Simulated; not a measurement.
**H₂ on a Pt(111) slab cut from the Fm-3m phase: a line through an energy map**

Aim: follow the energy of H₂ on a Pt(111) slab cut from the Fm-3m phase (12 atoms of substrate and one adsorbate in a 2 × 2 cell) along one coordinate, distance H13-H14, with the other held at height of the H2 axis above the plane of Pt9 = 1.73 Å.

Program: an electronic-structure code. Level of theory: DFT PBE, scalar-relativistic, plane waves, PAW. These are calculated values, not measurements.

**1. Starting point**

Symmetry: Cm, No. 8, monoclinic system. The conventional cell has a = 9.725 Å, b = 5.615 Å, c = 22.620 Å, α = 90.00°, β = 90.00°, γ = 90.00°. Pt (site symmetry 1) is surrounded by 9 Pt at 2.81 to 2.82 Å. Pt (site symmetry m) has 9 Pt at 2.81 to 2.82 Å as nearest neighbours. Pt (site symmetry m) has 12 Pt at 2.81 to 2.82 Å as nearest neighbours. Pt (site symmetry 1) is surrounded by 12 Pt at 2.81 to 2.82 Å. Pt (site symmetry m) has 2 H at 1.77 Å as nearest neighbours. Pt (site symmetry 1) has 9 Pt at 2.81 to 2.82 Å and 2 H at 3.16 Å as nearest neighbours.

Coordinates:

```cif
data_structure
_symmetry_space_group_name_H-M 'P 1'
_symmetry_Int_Tables_number 1
_cell_length_a 5.6146
_cell_length_b 5.6146
_cell_length_c 22.6197
_cell_angle_alpha 90.000
_cell_angle_beta 90.000
_cell_angle_gamma 120.000
_cell_volume 617.52
loop_
_atom_site_label
_atom_site_type_symbol
_atom_site_fract_x
_atom_site_fract_y
_atom_site_fract_z
_atom_site_occupancy
Pt1 Pt 0.33333 0.16667 0.17684 1
Pt2 Pt 0.33333 0.66667 0.17684 1
Pt3 Pt 0.83333 0.16667 0.17684 1
Pt4 Pt 0.83333 0.66667 0.17684 1
Pt5 Pt 0.16667 0.33333 0.27896 1
Pt6 Pt 0.16667 0.83333 0.27896 1
Pt7 Pt 0.66667 0.33333 0.27896 1
Pt8 Pt 0.66667 0.83333 0.27896 1
Pt9 Pt 0.00000 0.00000 0.38107 1
Pt10 Pt 0.00000 0.50000 0.38107 1
Pt11 Pt 0.50000 0.00000 0.38107 1
Pt12 Pt 0.50000 0.50000 0.38107 1
H1 H 0.93321 0.00000 0.45755 1
H2 H 0.06679 0.00000 0.45755 1
```

This is the start of the line's first point, built on a substrate relaxed beforehand with the same method.

**2. Plan of the line**

Atoms count from 1 in the order of the input.

H2 lies flat over one site of a rigid substrate while its bond length and height are varied.

The axes are (1) distance H13-H14: 8 values from 0.650 to 2.650 Å; (2) height of the H2 axis above the plane of Pt9: 9 values from 0.45 to 3.60 Å.

Nothing else is relaxed. Points are written as (first, second).

**3. Point (0.750 Å, 1.73 Å)**

The cell repeats along c, and a dipole correction in the vacuum removes the field between the copies.

Contents of input.yaml:

```yaml
crystal:
  lattice:
    - [5.6145835605, 0.0, 0.0]
    - [-2.8072917802, 4.862371995, 0.0]
    - [0.0, 0.0, 22.6197373959]
  atoms:
    - { symbol: Pt, position: [0.3333333333, 0.1666666667, 0.1768367126] }
    - { symbol: Pt, position: [0.3333333333, 0.6666666667, 0.1768367126] }
    - { symbol: Pt, position: [0.8333333333, 0.1666666667, 0.1768367126] }
    - { symbol: Pt, position: [0.8333333333, 0.6666666667, 0.1768367126] }
    - { symbol: Pt, position: [0.1666666667, 0.3333333333, 0.2789580516] }
    - { symbol: Pt, position: [0.1666666667, 0.8333333333, 0.2789580516] }
    - { symbol: Pt, position: [0.6666666667, 0.3333333333, 0.2789580516] }
    - { symbol: Pt, position: [0.6666666667, 0.8333333333, 0.2789580516] }
    - { symbol: Pt, position: [0.0, 0.0, 0.3810715061] }
    - { symbol: Pt, position: [0.0, 0.5, 0.3810715061] }
    - { symbol: Pt, position: [0.5, 0.0, 0.3810715061] }
    - { symbol: Pt, position: [0.5, 0.5, 0.3810715061] }
    - { symbol: H, position: [-0.0667903498, 0.0, 0.4575533842] }
    - { symbol: H, position: [0.0667903498, 0.0, 0.4575533842] }
basis:
  ecutwfc: 420
kpoints:
  mp_grid: { grid: [6, 6, 1] }
hamiltonian:
  xc: pbe
scf:
  occupations: { method: gaussian, width: 0.1 }
output:
  forces: true
  eigenvalues: true
efield:
  axis: 3
  dipole_correction: true
  ramp_width: 0.04
```

Command:

```bash
> dft run input.yaml --threads 4 --pin off --max-ram 12288MiB --backend cpu --events-out ev --progress --plain --runs-dir out
```

The log of the run, cut to the lines that bear on the results:

```text
Warning: RAYON_NUM_THREADS=4 ignored (pool sized by the plan → 4); use --threads N
[...]
Pseudopotentials: kind: paw
Pseudopotential: Pt, paw, valence charge 18, recommended cutoff 420 eV (normal), Pt.paw
Pseudopotential: H, paw, valence charge 1, recommended cutoff 420 eV (normal), H.paw
Functional definition: PBE
[...]
Crystal: 14 atoms, lattice volume = 617.523 Å³
Basis set: ecut = 420 eV, 12111 PW (Γ), exchange–correlation on 80×80×320 points (8 copies of the dense FFT grid, shifted against one another)
Bands: 131, of which v1, the nominal top of the filled ones, is band 109 counted from 1 (108 counted from 0)
Symmetry: 2 space group operations
Space group: Cm (ITA 8), of the structure as read, at distance tolerance 8.5e-5 Å
k-points: 13 of 36 (time reversal used)
[...]
SCF iter   1: F=—  HF=-150302.898470 eV  |F-HF|=—  |Δ(HF+E_count)|=         —  Δρ=9.38e-3  dr2=3.65e0  ethr=1.77e-3  p=0.088 e·Å  D=2.57e-2 V/Å  ΔV_dip=-0.58 eV  dr2_dipole=1.25e0  V_vac-E_F(+/−)=4.68/5.26 eV  ⟨swp⟩=7.4  Hψ=7233  notcnv=0  defer=64
[...]
SCF iter  12: F=-150302.781293 eV  HF=-150302.781293 eV  |F-HF|=3.42e-8  |Δ(HF+E_count)|=   2.65e-7  Δρ=2.06e-6  dr2=5.81e-8  ethr=4.59e-11  p=0.168 e·Å  D=4.92e-2 V/Å  ΔV_dip=-1.11 eV  dr2_dipole=1.86e-9  V_vac-E_F(+/−)=4.64/5.75 eV  ⟨swp⟩=17.1  Hψ=8286  notcnv=0
[...]
SCF converged after 12 iterations
Free energy (F): -150302.781293 eV
[...]
E sigma→0 (E₀):  -150302.708195 eV
Entropy (-TS):   -0.146196 eV (-10.443 meV/atom)
Fermi energy:    3.208923 eV
Dipole field:    D = 0.049134 V/Å  (p = 0.167677 e·Å, saw-weighted, corrected)
Work function:   Φ+ = 4.6419 eV   Φ− = 5.7533 eV
Levels:          The Fermi level and band energies are counted from a zero that moves with the ramp; work functions are not
[...]
--- Forces (eV/Å), atoms counted from 1 ---
  atom   1  Pt     0.01927046     0.00824504     0.09124363
  atom   2  Pt    -0.00000000    -0.00617831    -0.24688059
  atom   3  Pt    -0.01927046     0.00824504     0.09124363
  atom   4  Pt    -0.00000000    -0.02475561     0.08659290
  atom   5  Pt     0.00000000     0.08983057    -0.08808150
  atom   6  Pt     0.07379601    -0.03719836    -0.06492111
  atom   7  Pt     0.00000000     0.00738988     0.06689989
  atom   8  Pt    -0.07379601    -0.03719836    -0.06492111
[...]
--- Band table (eV; the first three rows and the last of 13) ---
[...]
```

It took 27 s on 4 threads of Arm Neoverse V2, shared host; peak memory 2 GiB.

From the log: work function 4.64 eV (top face), 5.75 eV (bottom face); dipole along +c 0.168 e·Å per cell.

**4. Point (0.919 Å, 1.73 Å)**

input.yaml: that of step 3 with these lines changed.

```diff
@@ -18,4 +18,4 @@
     - { symbol: Pt, position: [0.5, 0.5, 0.3810715061] }
-    - { symbol: H, position: [-0.0667903498, 0.0, 0.4575533842] }
-    - { symbol: H, position: [0.0667903498, 0.0, 0.4575533842] }
+    - { symbol: H, position: [-0.081840442, 0.0, 0.4575533842] }
+    - { symbol: H, position: [0.081840442, 0.0, 0.4575533842] }
 basis:
```

Command:

```bash
> dft run input.yaml --threads 4 --pin off --max-ram 12288MiB --backend cpu --events-out ev --progress --plain --runs-dir out
```

The log of the run, cut to the lines that bear on the results:

```text
Warning: RAYON_NUM_THREADS=4 ignored (pool sized by the plan → 4); use --threads N
[...]
[... 4 set-up lines as earlier in the session ...]
[...]
Crystal: 14 atoms, lattice volume = 617.523 Å³
Basis set: ecut = 420 eV, 12111 PW (Γ), exchange–correlation on 80×80×320 points (8 copies of the dense FFT grid, shifted against one another)
Bands: 131, of which v1, the nominal top of the filled ones, is band 109 counted from 1 (108 counted from 0)
[... 2 set-up lines as earlier in the session ...]
k-points: 13 of 36 (time reversal used)
[...]
SCF converged after 12 iterations
Free energy (F): -150302.938147 eV
[...]
E sigma→0 (E₀):  -150302.866836 eV
Entropy (-TS):   -0.142621 eV (-10.187 meV/atom)
Fermi energy:    3.210091 eV
Dipole field:    D = 0.048679 V/Å  (p = 0.166125 e·Å, saw-weighted, corrected)
Work function:   Φ+ = 4.6489 eV   Φ− = 5.7501 eV
Levels:          The Fermi level and band energies are counted from a zero that moves with the ramp; work functions are not
[...]
--- Forces (eV/Å), atoms counted from 1 ---
  atom   1  Pt     0.01492931     0.00407670     0.09554435
  atom   2  Pt    -0.00000000    -0.00851832    -0.27893360
  atom   3  Pt    -0.01492931     0.00407670     0.09554435
  atom   4  Pt    -0.00000000    -0.02142073     0.08728584
  atom   5  Pt     0.00000000     0.10486114    -0.08568469
  atom   6  Pt     0.08115807    -0.03757054    -0.04103044
  atom   7  Pt     0.00000000     0.01254349     0.05857867
  atom   8  Pt    -0.08115807    -0.03757054    -0.04103044
[...]
--- Band table (eV; the first three rows and the last of 13) ---
[...]
```

Wall time 29 s (4 threads of Arm Neoverse V2, shared host); peak memory 2 GiB.

Read from this run: work function 4.65 eV (top face), 5.75 eV (bottom face); dipole along +c 0.166 e·Å per cell.

**5. The run at (1.181 Å, 1.73 Å)**

input.yaml: that of step 4 with these lines changed.

```diff
@@ -18,4 +18,4 @@
     - { symbol: Pt, position: [0.5, 0.5, 0.3810715061] }
-    - { symbol: H, position: [-0.081840442, 0.0, 0.4575533842] }
-    - { symbol: H, position: [0.081840442, 0.0, 0.4575533842] }
+    - { symbol: H, position: [-0.1051725375, 0.0, 0.4575533842] }
+    - { symbol: H, position: [0.1051725375, 0.0, 0.4575533842] }
 basis:
```

Command:

```bash
> dft run input.yaml --threads 4 --pin off --max-ram 12288MiB --backend cpu --events-out ev --progress --plain --runs-dir out
```

The log of the run, cut to the lines that bear on the results:

```text
Warning: RAYON_NUM_THREADS=4 ignored (pool sized by the plan → 4); use --threads N
[...]
[... 4 set-up lines as earlier in the session ...]
[...]
Crystal: 14 atoms, lattice volume = 617.523 Å³
Basis set: ecut = 420 eV, 12111 PW (Γ), exchange–correlation on 80×80×320 points (8 copies of the dense FFT grid, shifted against one another)
Bands: 131, of which v1, the nominal top of the filled ones, is band 109 counted from 1 (108 counted from 0)
[... 2 set-up lines as earlier in the session ...]
k-points: 13 of 36 (time reversal used)
[...]
SCF converged after 12 iterations
Free energy (F): -150302.683048 eV
[...]
E sigma→0 (E₀):  -150302.613732 eV
Entropy (-TS):   -0.138630 eV (-9.902 meV/atom)
Fermi energy:    3.180980 eV
Dipole field:    D = 0.045145 V/Å  (p = 0.154063 e·Å, saw-weighted, corrected)
Work function:   Φ+ = 4.7306 eV   Φ− = 5.7517 eV
Levels:          The Fermi level and band energies are counted from a zero that moves with the ramp; work functions are not
[...]
--- Forces (eV/Å), atoms counted from 1 ---
  atom   1  Pt     0.00887633    -0.00245544     0.09805373
  atom   2  Pt    -0.00000000    -0.01111365    -0.31227286
  atom   3  Pt    -0.00887633    -0.00245544     0.09805373
  atom   4  Pt    -0.00000000    -0.01803090     0.08073059
  atom   5  Pt     0.00000000     0.12319186    -0.08764895
  atom   6  Pt     0.08176908    -0.03054130     0.00639189
  atom   7  Pt     0.00000000     0.02348651     0.04272491
  atom   8  Pt    -0.08176908    -0.03054130     0.00639189
[...]
--- Band table (eV; the first three rows and the last of 13) ---
[...]
```

It took 27 s on 4 threads of Arm Neoverse V2, shared host; peak memory 2 GiB.

This gives work function 4.73 eV (top face), 5.75 eV (bottom face); dipole along +c 0.154 e·Å per cell.

**6. The run at (1.495 Å, 1.73 Å)**

input.yaml: that of step 5 with these lines changed.

```diff
@@ -18,4 +18,4 @@
     - { symbol: Pt, position: [0.5, 0.5, 0.3810715061] }
-    - { symbol: H, position: [-0.1051725375, 0.0, 0.4575533842] }
-    - { symbol: H, position: [0.1051725375, 0.0, 0.4575533842] }
+    - { symbol: H, position: [-0.1331354306, 0.0, 0.4575533842] }
+    - { symbol: H, position: [0.1331354306, 0.0, 0.4575533842] }
 basis:
```

Command:

```bash
> dft run input.yaml --threads 4 --pin off --max-ram 12288MiB --backend cpu --events-out ev --progress --plain --runs-dir out
```

The log of the run, cut to the lines that bear on the results:

```text
[...]
SCF converged after 11 iterations
Free energy (F): -150302.324805 eV
[...]
E sigma→0 (E₀):  -150302.256896 eV
Entropy (-TS):   -0.135818 eV (-9.701 meV/atom)
Fermi energy:    3.118076 eV
Dipole field:    D = 0.038240 V/Å  (p = 0.130500 e·Å, saw-weighted, corrected)
Work function:   Φ+ = 4.8935 eV   Φ− = 5.7585 eV
Levels:          The Fermi level and band energies are counted from a zero that moves with the ramp; work functions are not
[...]
--- Forces (eV/Å), atoms counted from 1 ---
  atom   1  Pt     0.00417464    -0.00877448     0.09642699
  atom   2  Pt    -0.00000000    -0.01041184    -0.32119609
  atom   3  Pt    -0.00417464    -0.00877448     0.09642699
  atom   4  Pt    -0.00000000    -0.01665452     0.05979131
  atom   5  Pt     0.00000000     0.13693110    -0.09663721
  atom   6  Pt     0.06868976    -0.01573520     0.06789299
  atom   7  Pt     0.00000000     0.03946803     0.02015475
  atom   8  Pt    -0.06868976    -0.01573520     0.06789299
[...]
--- Band table (eV; the first three rows and the last of 13) ---
[...]
```

Run time: 30 s. Hardware: 4 threads of Arm Neoverse V2, shared host; peak memory 2 GiB.

From the log: work function 4.89 eV (top face), 5.76 eV (bottom face); dipole along +c 0.130 e·Å per cell.

**7. Grid point (1.849 Å, 1.73 Å)**

input.yaml: that of step 6 with these lines changed.

```diff
@@ -18,4 +18,4 @@
     - { symbol: Pt, position: [0.5, 0.5, 0.3810715061] }
-    - { symbol: H, position: [-0.1331354306, 0.0, 0.4575533842] }
-    - { symbol: H, position: [0.1331354306, 0.0, 0.4575533842] }
+    - { symbol: H, position: [-0.1646604757, 0.0, 0.4575533842] }
+    - { symbol: H, position: [0.1646604757, 0.0, 0.4575533842] }
 basis:
```

Command:

```bash
> dft run input.yaml --threads 4 --pin off --max-ram 12288MiB --backend cpu --events-out ev --progress --plain --runs-dir out
```

The log of the run, cut to the lines that bear on the results:

```text
Warning: RAYON_NUM_THREADS=4 ignored (pool sized by the plan → 4); use --threads N
[...]
[... 4 set-up lines as earlier in the session ...]
[...]
Crystal: 14 atoms, lattice volume = 617.523 Å³
Basis set: ecut = 420 eV, 12111 PW (Γ), exchange–correlation on 80×80×320 points (8 copies of the dense FFT grid, shifted against one another)
Bands: 131, of which v1, the nominal top of the filled ones, is band 109 counted from 1 (108 counted from 0)
[... 2 set-up lines as earlier in the session ...]
k-points: 13 of 36 (time reversal used)
[...]
SCF converged after 12 iterations
Free energy (F): -150302.026418 eV
[...]
E sigma→0 (E₀):  -150301.959229 eV
Entropy (-TS):   -0.134379 eV (-9.598 meV/atom)
Fermi energy:    3.043778 eV
Dipole field:    D = 0.029886 V/Å  (p = 0.101991 e·Å, saw-weighted, corrected)
Work function:   Φ+ = 5.0873 eV   Φ− = 5.7633 eV
Levels:          The Fermi level and band energies are counted from a zero that moves with the ramp; work functions are not
[...]
--- Forces (eV/Å), atoms counted from 1 ---
  atom   1  Pt     0.00184365    -0.01302798     0.09272601
  atom   2  Pt    -0.00000000    -0.00576403    -0.29667446
  atom   3  Pt    -0.00184365    -0.01302798     0.09272601
  atom   4  Pt    -0.00000000    -0.01519226     0.01905838
  atom   5  Pt     0.00000000     0.14309628    -0.10630722
  atom   6  Pt     0.04769064    -0.00189667     0.12466445
  atom   7  Pt     0.00000000     0.05870716    -0.00843125
  atom   8  Pt    -0.04769064    -0.00189667     0.12466445
[...]
--- Band table (eV; the first three rows and the last of 13) ---
[...]
```

It took 28 s on 4 threads of Arm Neoverse V2, shared host; peak memory 2 GiB.

Read from this run: work function 5.09 eV (top face), 5.76 eV (bottom face); dipole along +c 0.102 e·Å per cell.

**8. Point (2.235 Å, 1.73 Å)**

input.yaml: that of step 7 with these lines changed.

```diff
@@ -18,4 +18,4 @@
     - { symbol: Pt, position: [0.5, 0.5, 0.3810715061] }
-    - { symbol: H, position: [-0.1646604757, 0.0, 0.4575533842] }
-    - { symbol: H, position: [0.1646604757, 0.0, 0.4575533842] }
+    - { symbol: H, position: [-0.1990352424, 0.0, 0.4575533842] }
+    - { symbol: H, position: [0.1990352424, 0.0, 0.4575533842] }
 basis:
```

Command:

```bash
> dft run input.yaml --threads 4 --pin off --max-ram 12288MiB --backend cpu --events-out ev --progress --plain --runs-dir out
```

The log of the run, cut to the lines that bear on the results:

```text
[...]
SCF converged after 13 iterations
Free energy (F): -150301.801286 eV
[...]
E sigma→0 (E₀):  -150301.733833 eV
Entropy (-TS):   -0.134907 eV (-9.636 meV/atom)
Fermi energy:    2.980730 eV
Dipole field:    D = 0.022521 V/Å  (p = 0.076855 e·Å, saw-weighted, corrected)
Work function:   Φ+ = 5.2548 eV   Φ− = 5.7642 eV
Levels:          The Fermi level and band energies are counted from a zero that moves with the ramp; work functions are not
[...]
--- Forces (eV/Å), atoms counted from 1 ---
  atom   1  Pt     0.00090376    -0.01488511     0.08996708
  atom   2  Pt    -0.00000000    -0.00262522    -0.24353207
  atom   3  Pt    -0.00090376    -0.01488511     0.08996708
  atom   4  Pt    -0.00000000    -0.01226805    -0.04001604
  atom   5  Pt     0.00000000     0.13952118    -0.10738277
  atom   6  Pt     0.02658893     0.00498855     0.16275762
  atom   7  Pt     0.00000000     0.08151189    -0.04077765
  atom   8  Pt    -0.02658893     0.00498855     0.16275762
[...]
--- Band table (eV; the first three rows and the last of 13) ---
[...]
```

Wall time 27 s (4 threads of Arm Neoverse V2, shared host); peak memory 2 GiB.

Read from this run: work function 5.25 eV (top face), 5.76 eV (bottom face); dipole along +c 0.077 e·Å per cell.

**9. The run at (2.650 Å, 1.73 Å)**

input.yaml: that of step 8 with these lines changed.

```diff
@@ -18,4 +18,4 @@
     - { symbol: Pt, position: [0.5, 0.5, 0.3810715061] }
-    - { symbol: H, position: [-0.1990352424, 0.0, 0.4575533842] }
-    - { symbol: H, position: [0.1990352424, 0.0, 0.4575533842] }
+    - { symbol: H, position: [-0.2359925693, 0.0, 0.4575533842] }
+    - { symbol: H, position: [0.2359925693, 0.0, 0.4575533842] }
 basis:
```

Command:

```bash
> dft run input.yaml --threads 4 --pin off --max-ram 12288MiB --backend cpu --events-out ev --progress --plain --runs-dir out
```

The log of the run, cut to the lines that bear on the results:

```text
[...]
SCF converged after 13 iterations
Free energy (F): -150301.676333 eV
[...]
E sigma→0 (E₀):  -150301.608271 eV
Entropy (-TS):   -0.136123 eV (-9.723 meV/atom)
Fermi energy:    2.945065 eV
Dipole field:    D = 0.018286 V/Å  (p = 0.062403 e·Å, saw-weighted, corrected)
Work function:   Φ+ = 5.3504 eV   Φ− = 5.7641 eV
Levels:          The Fermi level and band energies are counted from a zero that moves with the ramp; work functions are not
[...]
--- Forces (eV/Å), atoms counted from 1 ---
  atom   1  Pt     0.00025689    -0.01516844     0.08908417
  atom   2  Pt    -0.00000000    -0.00474634    -0.17050228
  atom   3  Pt    -0.00025689    -0.01516844     0.08908417
  atom   4  Pt    -0.00000000    -0.00803092    -0.11254171
  atom   5  Pt     0.00000000     0.12395591    -0.09344208
  atom   6  Pt     0.00693255     0.00633969     0.17924605
  atom   7  Pt     0.00000000     0.10676100    -0.07357689
  atom   8  Pt    -0.00693255     0.00633969     0.17924605
[...]
--- Band table (eV; the first three rows and the last of 13) ---
[...]
```

Wall time 29 s (4 threads of Arm Neoverse V2, shared host); peak memory 2 GiB.

From the log: work function 5.35 eV (top face), 5.76 eV (bottom face); dipole along +c 0.062 e·Å per cell.

**10. The line in numbers**

| distance H13-H14 (Å) | step | energy (eV) | slope (eV per Å) |
| --- | --- | --- | --- |
| 0.650 | – | 0.64 | −7.3 |
| 0.750 | 3 | 0.16 | −2.8 |
| 0.919 | 4 | 0.00 | 0.3 |
| 1.181 | 5 | 0.26 | 1.2 |
| 1.495 | 6 | 0.61 | 1.0 |
| 1.849 | 7 | 0.91 | 0.7 |
| 2.235 | 8 | 1.14 | 0.5 |
| 2.650 | 9 | 1.26 | 0.1 |

Energies count from the lowest point of the line. Rows without a step come from runs not printed here or follow by symmetry. 

In words: Along the line the energy is lowest at 0.919 Å. The highest point, at 2.650 Å, lies 1.26 eV above the lowest. This is one cut through a surface in two coordinates; the map's lowest point lies off it. These runs have no spin-orbit coupling; with Pt it would split and shift bands.
